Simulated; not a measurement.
# CH₆ClNSi: a few dozen steps of dynamics

Aim: follow CH₆ClNSi for 50 steps at constant energy (1500 K) and see how far bonds stretch and how energy moves between motion and potential.

The runs use an electronic-structure code, Gaussian basis; revPBE/6-31G* with D4 dispersion.

### Step 1. Structure used throughout

The geometry comes from an earlier relaxation with PBE0-D4 in a triple-zeta def2 set; it is a stationary point, not always the lowest conformer.

SMILES `NC[SiH2]Cl`, 10 atoms, charge 0, spin multiplicity 1.

Atoms are counted from 1 here; the program's logs count them from 0.

Bond lengths: N1–C2 1.455 Å, N1–H5 1.012 Å, N1–H6 1.012 Å, C2–Si3 1.871 Å, C2–H7 1.102 Å, C2–H8 1.098 Å, Si3–Cl4 2.066 Å, Si3–H9 1.484 Å, Si3–H10 1.481 Å. Angles: C2–N1–H5 111.3°, C2–N1–H6 110.8°, H5–N1–H6 107.4°, N1–C2–Si3 110.5°, N1–C2–H7 115.4°, N1–C2–H8 109.2°, Si3–C2–H7 109.0°, Si3–C2–H8 105.9°, H7–C2–H8 106.4°, C2–Si3–Cl4 108.2°, C2–Si3–H9 110.8°, C2–Si3–H10 112.0°, Cl4–Si3–H9 107.6°, Cl4–Si3–H10 107.3°, H9–Si3–H10 110.7°.

Coordinates:

```
atom    x (Å)    y (Å)    z (Å)
  N1  -1.4323   0.4164   0.1727
  C2  -0.3220   0.0054  -0.6723
 Si3   1.1108  -0.5882   0.3735
 Cl4   1.6615   0.9450   1.6444
  H5  -2.2153   0.7403  -0.3802
  H6  -1.1576   1.1768   0.7818
  H7   0.0412   0.7682  -1.3799
  H8  -0.6287  -0.8570  -1.2779
  H9   2.2847  -0.9103  -0.4753
 H10   0.7408  -1.7480   1.2162
```

### Step 2. The run

The input, in.yaml:

```yaml
crystal:
  periodic: [false, false, false]
  atoms:
    - {symbol: N, position_ang: [-1.432290, 0.416440, 0.172709]}
    - {symbol: C, position_ang: [-0.322037, 0.005402, -0.672303]}
    - {symbol: Si, position_ang: [1.110816, -0.588157, 0.373477]}
    - {symbol: Cl, position_ang: [1.661542, 0.945036, 1.644409]}
    - {symbol: H, position_ang: [-2.215316, 0.740304, -0.380219]}
    - {symbol: H, position_ang: [-1.157599, 1.176819, 0.781821]}
    - {symbol: H, position_ang: [0.041219, 0.768211, -1.379875]}
    - {symbol: H, position_ang: [-0.628743, -0.856965, -1.277935]}
    - {symbol: H, position_ang: [2.284698, -0.910257, -0.475290]}
    - {symbol: H, position_ang: [0.740810, -1.748034, 1.216207]}
basis:
  gaussian: {orbitals: "6-31G*"}
hamiltonian: {xc: {name: revPBE}, dispersion: d4}
md: {timestep: 1 fs, n_steps: 50, ensemble: nve, temperature: 1500, initial_velocities: maxwell_boltzmann, seed: 462}
```

On the command line:

```console
$ dft run in.yaml --threads 2 --pin off --events-out ev --progress --plain --max-ram 4352MiB
```

Output:

```text
Functional definition: revPBE
  name "revPBE"
  cite "Zhang & Yang, Phys. Rev. Lett. 80, 890 (1998) doi:10.1103/PhysRevLett.80.890"
  cite "Perdew, Burke & Ernzerhof, Phys. Rev. Lett. 77, 3865 (1996) doi:10.1103/PhysRevLett.77.3865"
  parameter kappa = 1.245
  parameter beta = 0.06672455060314922
  exchange = pbe_x(kappa = kappa, mu = beta*pi^2/3)
  correlation = pbe_c(beta = beta)
1048 factors; their error is unknown
mean field evaluation 1: about -23013.0425 eV, gradient 5.7e1 eV
mean field evaluation 2: about -22954.8849 eV, gradient 1.3e2 eV
mean field evaluation 4: about -23019.9989 eV, gradient 9.8e0 eV
mean field evaluation 8: about -23020.2906 eV, gradient 2.6e-1 eV
mean field evaluation 16: about -23020.2188 eV, gradient 1.4e-4 eV
mean field -23020.21878763 eV, -845.9774367808 hartree, gradient 6.0e-5 eV, S^2 0.000000; 0 other end points of the search recorded, 0 dependent functions left out
the calculation of the forces begins
reference -23020.21882519 eV, -845.9774381609 hartree; 25, 25 occupied and 55, 55 virtual orbitals, 1048 factors
md step     0: t =     0.00 fs  T =  1500.0 K  F+E_penalty+E_count = -23020.85919644 eV  E_kin = 1.551120 eV  conserved = -23019.30807645 eV  (27 SCF iters)
these checks for a lower state are left out or cut short: starts, cluster_reference, orbital_swaps, neighbouring_geometries, increment
1048 factors; their error is unknown
mean field -23020.11682052 eV, -845.9736895585 hartree, gradient 1.5e-5 eV, S^2 0.000000; 0 other end points of the search recorded, 0 dependent functions left out
the calculation of the forces begins
reference -23020.11685794 eV, -845.9736909336 hartree; 25, 25 occupied and 55, 55 virtual orbitals, 1048 factors
md step     1: t =     1.00 fs  T =  1406.2 K  F+E_penalty+E_count = -23020.75675061 eV  E_kin = 1.454159 eV  conserved = -23019.30259145 eV  (28 SCF iters, 5 dispersion substeps)
these checks for a lower state are left out or cut short: starts, cluster_reference, orbital_swaps, neighbouring_geometries, increment
1048 factors; their error is unknown
mean field evaluation 32: about -23019.9430 eV, gradient 1.5e-5 eV
mean field -23019.94299104 eV, -845.9673014429 hartree, gradient 1.5e-5 eV, S^2 0.000000; 0 other end points of the search recorded, 0 dependent functions left out
the calculation of the forces begins
reference -23019.94302838 eV, -845.9673028153 hartree; 25, 25 occupied and 55, 55 virtual orbitals, 1048 factors
md step     2: t =     2.00 fs  T =  1243.8 K  F+E_penalty+E_count = -23020.58162499 eV  E_kin = 1.286162 eV  conserved = -23019.29546337 eV  (28 SCF iters, 5 dispersion substeps)
[... from here on, the SCF cycles and remarks between the steps are left out ...]
md step     3: t =     3.00 fs  T =  1103.9 K  F+E_penalty+E_count = -23020.43581442 eV  E_kin = 1.141551 eV  conserved = -23019.29426338 eV  (29 SCF iters, 5 dispersion substeps)
md step     4: t =     4.00 fs  T =  1007.8 K  F+E_penalty+E_count = -23020.33994911 eV  E_kin = 1.042151 eV  conserved = -23019.29779838 eV  (28 SCF iters, 5 dispersion substeps)
md step     5: t =     5.00 fs  T =   916.5 K  F+E_penalty+E_count = -23020.24715107 eV  E_kin = 0.947778 eV  conserved = -23019.29937321 eV  (29 SCF iters, 5 dispersion substeps)
md step     6: t =     6.00 fs  T =   807.7 K  F+E_penalty+E_count = -23020.13290833 eV  E_kin = 0.835183 eV  conserved = -23019.29772500 eV  (29 SCF iters, 5 dispersion substeps)
md step     7: t =     7.00 fs  T =   699.2 K  F+E_penalty+E_count = -23020.01856077 eV  E_kin = 0.723004 eV  conserved = -23019.29555675 eV  (30 SCF iters, 5 dispersion substeps)
md step     8: t =     8.00 fs  T =   620.1 K  F+E_penalty+E_count = -23019.93579328 eV  E_kin = 0.641185 eV  conserved = -23019.29460855 eV  (29 SCF iters, 5 dispersion substeps)
md step     9: t =     9.00 fs  T =   583.6 K  F+E_penalty+E_count = -23019.89843400 eV  E_kin = 0.603511 eV  conserved = -23019.29492271 eV  (29 SCF iters, 5 dispersion substeps)
md step    10: t =    10.00 fs  T =   583.2 K  F+E_penalty+E_count = -23019.89918121 eV  E_kin = 0.603106 eV  conserved = -23019.29607539 eV  (29 SCF iters, 5 dispersion substeps)
md step    11: t =    11.00 fs  T =   601.4 K  F+E_penalty+E_count = -23019.91898273 eV  E_kin = 0.621886 eV  conserved = -23019.29709672 eV  (30 SCF iters, 5 dispersion substeps)
md step    12: t =    12.00 fs  T =   626.7 K  F+E_penalty+E_count = -23019.94438810 eV  E_kin = 0.648061 eV  conserved = -23019.29632700 eV  (30 SCF iters, 5 dispersion substeps)
md step    13: t =    13.00 fs  T =   670.6 K  F+E_penalty+E_count = -23019.98847695 eV  E_kin = 0.693487 eV  conserved = -23019.29498951 eV  (29 SCF iters, 5 dispersion substeps)
md step    14: t =    14.00 fs  T =   748.5 K  F+E_penalty+E_count = -23020.07055660 eV  E_kin = 0.773996 eV  conserved = -23019.29656049 eV  (29 SCF iters, 5 dispersion substeps)
md step    15: t =    15.00 fs  T =   841.0 K  F+E_penalty+E_count = -23020.16925331 eV  E_kin = 0.869688 eV  conserved = -23019.29956570 eV  (30 SCF iters, 5 dispersion substeps)
md step    16: t =    16.00 fs  T =   910.0 K  F+E_penalty+E_count = -23020.24129435 eV  E_kin = 0.941053 eV  conserved = -23019.30024146 eV  (29 SCF iters, 5 dispersion substeps)
md step    17: t =    17.00 fs  T =   944.3 K  F+E_penalty+E_count = -23020.27476896 eV  E_kin = 0.976448 eV  conserved = -23019.29832093 eV  (29 SCF iters, 5 dispersion substeps)
md step    18: t =    18.00 fs  T =   967.1 K  F+E_penalty+E_count = -23020.29603293 eV  E_kin = 1.000050 eV  conserved = -23019.29598336 eV  (29 SCF iters, 5 dispersion substeps)
md step    19: t =    19.00 fs  T =  1007.3 K  F+E_penalty+E_count = -23020.33745873 eV  E_kin = 1.041601 eV  conserved = -23019.29585807 eV  (28 SCF iters, 5 dispersion substeps)
md step    20: t =    20.00 fs  T =  1063.2 K  F+E_penalty+E_count = -23020.39850016 eV  E_kin = 1.099456 eV  conserved = -23019.29904454 eV  (29 SCF iters, 5 dispersion substeps)
md step    21: t =    21.00 fs  T =  1091.4 K  F+E_penalty+E_count = -23020.43167645 eV  E_kin = 1.128595 eV  conserved = -23019.30308126 eV  (29 SCF iters, 5 dispersion substeps)
md step    22: t =    22.00 fs  T =  1039.6 K  F+E_penalty+E_count = -23020.37892593 eV  E_kin = 1.075068 eV  conserved = -23019.30385790 eV  (29 SCF iters, 5 dispersion substeps)
md step    23: t =    23.00 fs  T =   900.4 K  F+E_penalty+E_count = -23020.23105551 eV  E_kin = 0.931089 eV  conserved = -23019.29996629 eV  (29 SCF iters, 5 dispersion substeps)
md step    24: t =    24.00 fs  T =   728.0 K  F+E_penalty+E_count = -23020.04750831 eV  E_kin = 0.752821 eV  conserved = -23019.29468702 eV  (29 SCF iters, 5 dispersion substeps)
md step    25: t =    25.00 fs  T =   593.1 K  F+E_penalty+E_count = -23019.90627895 eV  E_kin = 0.613319 eV  conserved = -23019.29295995 eV  (29 SCF iters, 5 dispersion substeps)
md step    26: t =    26.00 fs  T =   521.3 K  F+E_penalty+E_count = -23019.83364213 eV  E_kin = 0.539056 eV  conserved = -23019.29458602 eV  (29 SCF iters, 5 dispersion substeps)
md step    27: t =    27.00 fs  T =   493.8 K  F+E_penalty+E_count = -23019.80633430 eV  E_kin = 0.510635 eV  conserved = -23019.29569945 eV  (29 SCF iters, 5 dispersion substeps)
md step    28: t =    28.00 fs  T =   494.1 K  F+E_penalty+E_count = -23019.80619989 eV  E_kin = 0.510929 eV  conserved = -23019.29527080 eV  (29 SCF iters, 5 dispersion substeps)
md step    29: t =    29.00 fs  T =   524.9 K  F+E_penalty+E_count = -23019.83805558 eV  E_kin = 0.542749 eV  conserved = -23019.29530641 eV  (29 SCF iters, 5 dispersion substeps)
md step    30: t =    30.00 fs  T =   583.7 K  F+E_penalty+E_count = -23019.90104164 eV  E_kin = 0.603635 eV  conserved = -23019.29740703 eV  (29 SCF iters, 5 dispersion substeps)
md step    31: t =    31.00 fs  T =   643.2 K  F+E_penalty+E_count = -23019.96520555 eV  E_kin = 0.665097 eV  conserved = -23019.30010826 eV  (29 SCF iters, 5 dispersion substeps)
md step    32: t =    32.00 fs  T =   669.7 K  F+E_penalty+E_count = -23019.99306236 eV  E_kin = 0.692509 eV  conserved = -23019.30055350 eV  (29 SCF iters, 5 dispersion substeps)
md step    33: t =    33.00 fs  T =   661.0 K  F+E_penalty+E_count = -23019.98125418 eV  E_kin = 0.683564 eV  conserved = -23019.29769047 eV  (29 SCF iters, 5 dispersion substeps)
md step    34: t =    34.00 fs  T =   658.5 K  F+E_penalty+E_count = -23019.97463607 eV  E_kin = 0.680982 eV  conserved = -23019.29365392 eV  (28 SCF iters, 5 dispersion substeps)
md step    35: t =    35.00 fs  T =   713.4 K  F+E_penalty+E_count = -23020.03117353 eV  E_kin = 0.737757 eV  conserved = -23019.29341682 eV  (28 SCF iters, 5 dispersion substeps)
md step    36: t =    36.00 fs  T =   824.8 K  F+E_penalty+E_count = -23020.15169326 eV  E_kin = 0.852889 eV  conserved = -23019.29880400 eV  (28 SCF iters, 5 dispersion substeps)
md step    37: t =    37.00 fs  T =   923.8 K  F+E_penalty+E_count = -23020.25922313 eV  E_kin = 0.955326 eV  conserved = -23019.30389741 eV  (28 SCF iters, 5 dispersion substeps)
md step    38: t =    38.00 fs  T =   944.2 K  F+E_penalty+E_count = -23020.27999934 eV  E_kin = 0.976355 eV  conserved = -23019.30364401 eV  (27 SCF iters, 5 dispersion substeps)
md step    39: t =    39.00 fs  T =   884.1 K  F+E_penalty+E_count = -23020.21446118 eV  E_kin = 0.914187 eV  conserved = -23019.30027456 eV  (28 SCF iters, 5 dispersion substeps)
md step    40: t =    40.00 fs  T =   787.3 K  F+E_penalty+E_count = -23020.11142516 eV  E_kin = 0.814161 eV  conserved = -23019.29726411 eV  (28 SCF iters, 5 dispersion substeps)
md step    41: t =    41.00 fs  T =   698.2 K  F+E_penalty+E_count = -23020.01710196 eV  E_kin = 0.721998 eV  conserved = -23019.29510390 eV  (28 SCF iters, 5 dispersion substeps)
md step    42: t =    42.00 fs  T =   646.8 K  F+E_penalty+E_count = -23019.96275649 eV  E_kin = 0.668805 eV  conserved = -23019.29395114 eV  (29 SCF iters, 5 dispersion substeps)
md step    43: t =    43.00 fs  T =   647.4 K  F+E_penalty+E_count = -23019.96409172 eV  E_kin = 0.669494 eV  conserved = -23019.29459729 eV  (29 SCF iters, 5 dispersion substeps)
md step    44: t =    44.00 fs  T =   690.7 K  F+E_penalty+E_count = -23020.01101846 eV  E_kin = 0.714235 eV  conserved = -23019.29678350 eV  (29 SCF iters, 5 dispersion substeps)
md step    45: t =    45.00 fs  T =   747.7 K  F+E_penalty+E_count = -23020.07208897 eV  E_kin = 0.773144 eV  conserved = -23019.29894505 eV  (30 SCF iters, 5 dispersion substeps)
md step    46: t =    46.00 fs  T =   790.6 K  F+E_penalty+E_count = -23020.11750649 eV  E_kin = 0.817496 eV  conserved = -23019.30001079 eV  (30 SCF iters, 5 dispersion substeps)
md step    47: t =    47.00 fs  T =   804.2 K  F+E_penalty+E_count = -23020.13205993 eV  E_kin = 0.831592 eV  conserved = -23019.30046754 eV  (29 SCF iters, 5 dispersion substeps)
md step    48: t =    48.00 fs  T =   782.3 K  F+E_penalty+E_count = -23020.10971667 eV  E_kin = 0.809008 eV  conserved = -23019.30070882 eV  (30 SCF iters, 5 dispersion substeps)
md step    49: t =    49.00 fs  T =   726.4 K  F+E_penalty+E_count = -23020.05105430 eV  E_kin = 0.751183 eV  conserved = -23019.29987176 eV  (30 SCF iters, 5 dispersion substeps)
these checks for a lower state are left out or cut short: starts, cluster_reference, orbital_swaps, neighbouring_geometries, increment
1048 factors; their error is unknown
mean field -23019.36841348 eV, -845.9461861072 hartree, gradient 2.2e-5 eV, S^2 0.000000; 0 other end points of the search recorded, 0 dependent functions left out
the calculation of the forces begins
reference -23019.36845080 eV, -845.9461874786 hartree; 25, 25 occupied and 55, 55 virtual orbitals, 1048 factors
1048 factors; their error is unknown
mean field evaluation 416: about -23018.9591 eV, gradient 1.2e1 eV
mean field -23019.36841348 eV, -845.9461861072 hartree, gradient 4.6e-5 eV, S^2 0.000000; 1 other end points of the search recorded, 0 dependent functions left out
the calculation of the forces begins
reference -23019.36845080 eV, -845.9461874785 hartree; 25, 25 occupied and 55, 55 virtual orbitals, 1048 factors
md step    50: t =    50.00 fs  T =   656.0 K  F+E_penalty+E_count = -23019.97519356 eV  E_kin = 0.678389 eV  conserved = -23019.29680437 eV  (29 SCF iters, 5 dispersion substeps)
Total energy: -23019.97523088 eV, -845.9684862352 hartree
Atom 0 at    -1.803536     0.193291    -0.083409 Å, force     1.591313     0.671081    -0.027155 eV/Å
Atom 1 at    -0.326831     0.160522    -0.575105 Å, force    -1.405613    -0.311861    -0.093059 eV/Å
Atom 2 at     1.089705    -0.563830     0.457744 Å, force    -1.887701     1.223793    -0.068023 eV/Å
Atom 3 at     1.854489     0.956718     1.656184 Å, force     0.295416    -0.293207     0.023312 eV/Å
Atom 4 at    -2.249415     0.799277    -0.799050 Å, force    -0.136060    -0.406166    -0.118959 eV/Å
Atom 5 at    -1.706785     0.893853     0.658164 Å, force    -0.437798     0.018537     0.778302 eV/Å
Atom 6 at     0.002550     1.194335    -0.834421 Å, force     0.049085    -0.406194    -0.725374 eV/Å
Atom 7 at    -0.395441    -0.573279    -1.420429 Å, force     0.503025     0.818581    -0.105845 eV/Å
Atom 8 at     1.808808    -1.231112    -0.553416 Å, force     1.985038    -0.160032    -1.322797 eV/Å
Atom 9 at     0.623761    -1.749177     1.072705 Å, force    -0.556705    -1.154532     1.659598 eV/Å
Dipole moment:     0.018278     0.185596    -0.263774 e Å
```

Run time: 44 s. Hardware: 2 threads of INTEL XEON PLATINUM 8581C at 2.10GHz, shared host.

### Step 3. Frames and traces

One row in 4; energies are counted from the first frame:

| time (fs) | T (K) | potential (meV) | conserved (meV) | Si3–H9 (Å) |
| --- | --- | --- | --- | --- |
| 0.0 | 1500 | 0.0 | 0.00 | 1.484 |
| 4.0 | 1008 | 519.2 | 10.28 | 1.434 |
| 8.0 | 620 | 923.4 | 13.47 | 1.612 |
| 12.0 | 627 | 914.8 | 11.75 | 1.658 |
| 16.0 | 910 | 617.9 | 7.84 | 1.507 |
| 20.0 | 1063 | 460.7 | 9.03 | 1.424 |
| 24.0 | 728 | 811.7 | 13.39 | 1.583 |
| 28.0 | 494 | 1053.0 | 12.81 | 1.638 |
| 32.0 | 670 | 866.1 | 7.52 | 1.476 |
| 36.0 | 825 | 707.5 | 9.27 | 1.411 |
| 40.0 | 787 | 747.8 | 10.81 | 1.621 |
| 44.0 | 691 | 848.2 | 11.29 | 1.694 |
| 48.0 | 782 | 749.5 | 7.37 | 1.520 |

Positions (Å) and forces (eV/Å) at 50.0 fs:

```xyz
10

N    -1.804    0.193   -0.083    1.591    0.671   -0.027
C    -0.327    0.161   -0.575   -1.406   -0.312   -0.093
Si    1.090   -0.564    0.458   -1.888    1.224   -0.068
Cl    1.854    0.957    1.656    0.295   -0.293    0.023
H    -2.249    0.799   -0.799   -0.136   -0.406   -0.119
H    -1.707    0.894    0.658   -0.438    0.019    0.778
H     0.003    1.194   -0.834    0.049   -0.406   -0.725
H    -0.395   -0.573   -1.420    0.503    0.819   -0.106
H     1.809   -1.231   -0.553    1.985   -0.160   -1.323
H     0.624   -1.749    1.073   -0.557   -1.155    1.660
```

### Step 4. Results

| quantity | value |
| --- | --- |
| length | 50 steps of 1.0 fs |
| temperature, first and last frame | 1500, 656 K |
| temperature, second half | mean 697 K, from 494 to 944 K |
| swing of the potential | 1053 meV |
| largest change of the conserved energy | 15.12 meV |
| range of Si3–H9 | 1.390 to 1.700 Å |

The temperature starts at 1500 K and ranges from 494 to 1500 K; in so small a system it swings widely. The conserved energy moves by 15.12 meV, 1.4 % of the potential's swing, so the step is short enough for this stretch. Si3–H9 swings most, by 0.31 Å; no bond breaks. A run of 50 fs gives no averages.

Hardware used: 2 threads of Intel Xeon Platinum 8581C. The machine was shared with other jobs. The program was a development build.
